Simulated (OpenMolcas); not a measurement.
# Ta⁴⁺ among point charges: CASSCF and CASPT2 levels and susceptibility

Aim: the splitting of the states of Ta⁴⁺ in the field of 6 point charges, its lowest levels with spin-orbit coupling and its magnetic susceptibility.

Method: state-averaged CASSCF and CASPT2, spin-orbit coupling by RASSI with atomic mean-field integrals. Code: OpenMolcas 26.06.

## Step 1: The atom as given

```
Species                           : Ta⁴⁺ (tantalum, Z = 73, 69 electrons)
Basis                             : ANO-RCC-VDZP [7s6p4d2f1g], 68 functions
Scalar Hamiltonian                : DKH2, point nucleus
Inactive shells                   : 1s 2s 2p 3s 3p 3d 4s 4p 4d 4f 5s 5p
Active space                      : 1 electron in 5 orbitals (5d)
Some configurations of this space : 5d
Orbitals                          : optimised for each spin and parity, averaged over all roots
```

Outer shells as boxes (Hund's rule):

5d
```
5d [↑ ][  ][  ][  ][  ]
```

The ion sits among 6 point charges of -0.85 e arranged as an octahedron (Oh), 2.2 Å from the ion.

Each step is its own input file, run in one work folder so that later steps find the files of earlier ones. Labels, J, g values, rates, χT and fits are worked out afterwards by a script from the matrices that RASSI stores. The input lists half of the charges; inversion (Group=XYZ) makes the rest.

## Step 2: GATEWAY and SEWARD: basis and integrals

a.inp

```
&GATEWAY
Coord
1

Ta 0.0 0.0 0.0
Basis=ANO-RCC-VDZP
Group=XYZ
NoMove
AngMom=0.0 0.0 0.0
AMFI
XField
3 Angstrom 0
2.200000 0.000000 0.000000 -0.850000
0.000000 2.200000 0.000000 -0.850000
0.000000 0.000000 2.200000 -0.850000
&SEWARD
```

The run is started by

```sh
OMP_NUM_THREADS=1 MOLCAS_MEM=1689 MOLCAS_PROJECT=a pymolcas a.inp > a.log
```

Output:

```text
Basis set label: TA.ANO-RCC...7S6P4D2F1G.

      Electronic valence basis set:
      ------------------
      Associated Effective Charge  73.000000 au
      Associated Actual Charge     73.000000 au
      Nuclear Model: Point charge

      Shell  nPrim  nBasis  Cartesian Spherical Contaminant
         s      24       7        X
         p      21       6        X
         d      15       4                 X
         f      11       2                 X
         g       4       1                 X
                  Relativistic Douglas-Kroll-Hess integrals:
                    - DKH order of Hamiltonian: 2
                    - DKH order of Properties : 0
                  Atomic mean-field integrals
```

## Step 3: Reference wave functions, doublets of even parity, 5 roots

a.inp

```
&RASSCF
FileOrb=start.orb
Symmetry=1
Spin=2
nActEl=1 0 0
Inactive=15 19
Ras2=5 0
CIRoot=5 5 1
SDav=5
CIMx=300
Iter=120 100
PrWF=0.3
OrbListing=Nothing
MaxOrb=0
>>> COPY $Project.JobIph JOB001
```

start.orb holds the contracted functions of the basis, ordered by shell, or the orbitals of the step before.

Output, shortened:

```text
[...]
      Number of active orbitals                  5
[...]
      Spin quantum number                      0.5
[...]
      Active orbitals                            5   0
[...]
      Number of CSFs                             5
      Number of root(s) required                 5
[...]
      Convergence after  9 iterations
[...]
      Natural orbitals and occupation numbers for root  1
      sym 1:   0.000000   1.000000  -0.000000  -0.000000  -0.000000
      Natural orbitals and occupation numbers for root  2
      sym 1:   0.000000  -0.000000   0.000000   1.000000   0.000000
      Natural orbitals and occupation numbers for root  3
      sym 1:   1.000000   0.000000   0.000000   0.000000   0.000000
::    RASSCF root number  1 Total energy: -15591.92468334
::    RASSCF root number  2 Total energy: -15591.92468334
::    RASSCF root number  3 Total energy: -15591.92468334
::    RASSCF root number  4 Total energy: -15591.89876889
::    RASSCF root number  5 Total energy: -15591.89876889
```

## Step 4: RASSI: spin-orbit coupling between the states

a.inp

```
&RASSI
NrOfJobIphs=1 5
1 2 3 4 5
IphNames
JOB001
EJob
SpinOrbit
DIPRint=1.0
SOCoupling=1000.0
Subsets=2
Property=9
'ANGMOM' 1 'ANGMOM' 2 'ANGMOM' 3 'MLTPL  1' 1 'MLTPL  1' 2 'MLTPL  1' 3
'AMFI' 1 'AMFI' 2 'AMFI' 3
SOProperty=3
'ANGMOM' 1 'ANGMOM' 2 'ANGMOM' 3
```

Output, shortened:

```text
SPIN-FREE ENERGIES:
  (Shifted by EMIN (a.u.) =     -15591.9246833392)
 SF State       Relative EMIN(au)   Rel lowest level(eV)    D:o, cm**(-1)      L_eff
     1             0.0000000000        0.0000000000              0.0000         2.0
     2             0.0000000000        0.0000000000              0.0000         2.0
     3             0.0000000000        0.0000000000              0.0000         2.0
     4             0.0259144493        0.7051680902           5687.5642         2.0
     5             0.0259144493        0.7051680902           5687.5642         2.0
     Dipole printing threshold changed to   1.00000000E+00
Eigenvalues of complex Hamiltonian:
   -----------------------------------
  (Shifted by EMIN (a.u.) =     -15591.9246833392)
 SO State       Relative EMIN(au)   Rel lowest level(eV)    D:o, cm**(-1)     J-value
     1            -0.0147671065        0.0000000000              0.0000         1.2
     2            -0.0147671065        0.0000000000              0.0000         1.2
     3            -0.0147671065        0.0000000001              0.0000         1.3
     4            -0.0147671065        0.0000000001              0.0000         1.3
     5             0.0139615956        0.7817478110           6305.2213         2.0
     6             0.0139615956        0.7817478110           6305.2213         2.0
     7             0.0337007581        1.3188777844          10637.4667         1.8
     8             0.0337007581        1.3188777844          10637.4667         2.0
     9             0.0337007581        1.3188777844          10637.4667         1.8
    10             0.0337007581        1.3188777844          10637.4667         2.0
Weights of the five most important spin-orbit-free states for each spin-orbit state.
[...]
```

These steps: 1.6 s of run time, 1 thread of Intel Xeon Platinum 8559C (Emerald Rapids), shared host.

Spin-free states, with their symmetry labels:

| state | degeneracy | E (cm-1) | free-ion L (%) |
| --- | --- | --- | --- |
| 2T2 | 3 | 0 | D (100) |
| 2E | 2 | 5688 | D (100) |

With spin-orbit coupling:

```json
{"E (cm-1)": "0.0", "Degeneracy": "4", "Label": "Γ8", "2S+1": "2", "g": ""}
{"E (cm-1)": "6305", "Degeneracy": "2", "Label": "Γ7", "2S+1": "2", "g": "2.00 2.00 2.00"}
{"E (cm-1)": "10637", "Degeneracy": "4", "Label": "Γ8", "2S+1": "2", "g": ""}
```

Principal g values are given for doublets only; a zero marks a field direction without first-order Zeeman splitting.

Powder χT (cm³ K/mol): 0.21 at 2 K, 0.21 at 5 K, 0.21 at 10 K, 0.21 at 20 K, 0.21 at 50 K, 0.21 at 100 K, 0.21 at 150 K, 0.22 at 200 K, 0.22 at 250 K, 0.22 at 300 K.

A ligand-field fit to the states below 45000 cm-1 gives 10Dq = 5688 cm-1, the gap between the two states.

Orbitals of the lowest block (energies include the constant potential of the surroundings):

| shell | space | energy (hartree) | mean occupation | ⟨r²⟩ (bohr²) |
| --- | --- | --- | --- | --- |
| 1s | inactive | -2486.1810 | 2.000 | 0.000446 |
| 2s | inactive | -432.8054 | 2.000 | 0.00729 |
| 2p | inactive | -380.7111 | 6.000 | 0.00601 |
| 3s | inactive | -101.6468 | 2.000 | 0.0477 |
| 3p | inactive | -85.7644 | 6.000 | 0.0483 |
| 3d | inactive | -66.5017 | 10.000 | 0.0404 |
| 4s | inactive | -22.1516 | 2.000 | 0.238 |
| 4p | inactive | -16.8181 | 6.000 | 0.270 |
| 4d | inactive | -9.7188 | 10.000 | 0.318 |
| 4f | inactive | -1.8251 | 14.000 | 0.491 |
| 5s | inactive | -3.5109 | 2.000 | 1.38 |
| 5p | inactive | -2.0622 | 6.000 | 1.83 |
| 5d | RAS2 |  | 1.000 | 3.79 |

## Step 5: CASPT2: IPEA 0.25, imaginary shift 0.1 (closed shells correlated: 4f 5s 5p)

a.inp

```
>>> COPY JOB001 $Project.JobIph
&CASPT2
Multistate=5 1 2 3 4 5
NoMult
Frozen=14 9
IPEA=0.25
Imaginary=0.1
MaxIter=60
WThr=0.0 0.3 0.05
PrWF=0.5
NoMix
```

Output:

```text
Orbital specifications:
      -----------------------

      Symmetry species                           1   2
                                                ag  au
      Frozen orbitals                           14   9
      Inactive orbitals                          1  10
      Active orbitals                            5   0
      Secondary orbitals                        16  13
      Deleted orbitals                           0   0
      Number of basis functions                 36  32
Type of calculation                        SS-CASPT2
      Fock operator                              state-specific
      IPEA shift                                 0.25
      Real shift                                 0.00
      Imaginary shift                            0.10
      The input orbitals will be transformed to quasi-canonical
Reference energy:      -15591.9246833392
      E2 (Non-variational):      -0.8281577997
      Shift correction:          -0.0001244687
      E2 (Variational):          -0.8282822685
      Total energy:          -15592.7529656077
      Residual norm:              0.0000002089
      Reference weight:           0.91777
      Contributions to the CASPT2 correlation energy
      Active & Virtual Only:          0.0000000000
      One Inactive Excited:          -0.0420049963
      Two Inactive Excited:          -0.7861528035
Reference energy:      -15591.9246833391
      E2 (Non-variational):      -0.8283999658
      Shift correction:          -0.0001247798
      E2 (Variational):          -0.8285247456
      Total energy:          -15592.7532080847
      Residual norm:              0.0000002091
      Reference weight:           0.91769
      Contributions to the CASPT2 correlation energy
      Active & Virtual Only:          0.0000000000
      One Inactive Excited:          -0.0422477895
      Two Inactive Excited:          -0.7861521764
::    CASPT2 Root  1     Total energy: -15592.75296561
::    CASPT2 Root  2     Total energy: -15592.75320808
::    CASPT2 Root  3     Total energy: -15592.75320751
::    CASPT2 Root  4     Total energy: -15592.72733791
::    CASPT2 Root  5     Total energy: -15592.72736620
```

This run: 0.77 s of run time, 1 thread of Intel Xeon Platinum 8559C (Emerald Rapids), shared host.

SS-CASPT2: lowest energy less the reference's lowest, -0.8284 hartree; reference weights 0.918.

Spin-free states, with their symmetry labels:

| state | degeneracy | E (cm-1) | free-ion L (%) |
| --- | --- | --- | --- |
| 2T2 | 3 | 0 | D (100) |
| 2E | 2 | 5657 | D (100) |

With spin-orbit coupling:

```
E (cm-1)  Degeneracy  Label  2S+1               g
       0           4     Γ8     2                
    6310           2     Γ7     2  2.00 2.00 2.00
   10620           4     Γ8     2
```

Powder χT (cm³ K/mol): 0.21 at 2 K, 0.21 at 5 K, 0.21 at 10 K, 0.21 at 20 K, 0.21 at 50 K, 0.21 at 100 K, 0.21 at 150 K, 0.22 at 200 K, 0.22 at 250 K, 0.22 at 300 K.

A ligand-field fit to the states below 45000 cm-1 gives 10Dq = 5657 cm-1, the gap between the two states.

## Step 6: The methods side by side

A. CASSCF
B. SS-CASPT2, IPEA 0.25, imaginary shift 0.1 (closed shells correlated: 4f 5s 5p)

| method | ground state | first state of that spin (cm-1) | first gap with spin-orbit (cm-1) | χT at 300 K |
| --- | --- | --- | --- | --- |
| A | 2T2 | 2E 5688 | 6305.2 | 0.22 |
| B | 2T2 | 2E 5657 | 6310.1 | 0.22 |

## Step 7: What came out

```
                                            quantity                                                                           value
                                              method  SS-CASPT2, IPEA 0.25, imaginary shift 0.1 (closed shells correlated: 4f 5s 5p)
                              spin-free ground state                                                 2T2, 3-fold in its orbital part
first state of the same spin within the active space                                                                 2E at 5660 cm⁻¹
                                        lowest level                                                                       4-fold Γ8
                                          next level                                                                     6310.1 cm⁻¹
                                         χT at 300 K                                                                  0.22 cm³ K/mol
                           effective moment at 300 K                                                                         1.33 μB
```

Cost by method:

| method | time of its own steps | time with the reference |
| --- | --- | --- |
| A. CASSCF | 1.6 s | 1.6 s |
| B. SS-CASPT2, IPEA 0.25, imaginary shift 0.1, +4f 5s 5p | 0.77 s | 2.4 s |

Times are of one thread on a shared host.

What this shows: The spin-free ground state (2T2) comes to 100 % from free-ion D terms and keeps the highest spin of the shell. χT at 300 K is 0.22, against 0.38 cm³ K/mol for the spin alone, so orbital moment lowers it. A ligand-field fit to the states below 45000 cm-1 gives 10Dq = 5657 cm-1, the gap between the two states. CASPT2 does not keep the components of a term degenerate, and the means are used. The field of point charges can differ much from that of real complexes. This is an electrostatic model: the charges have no orbitals.
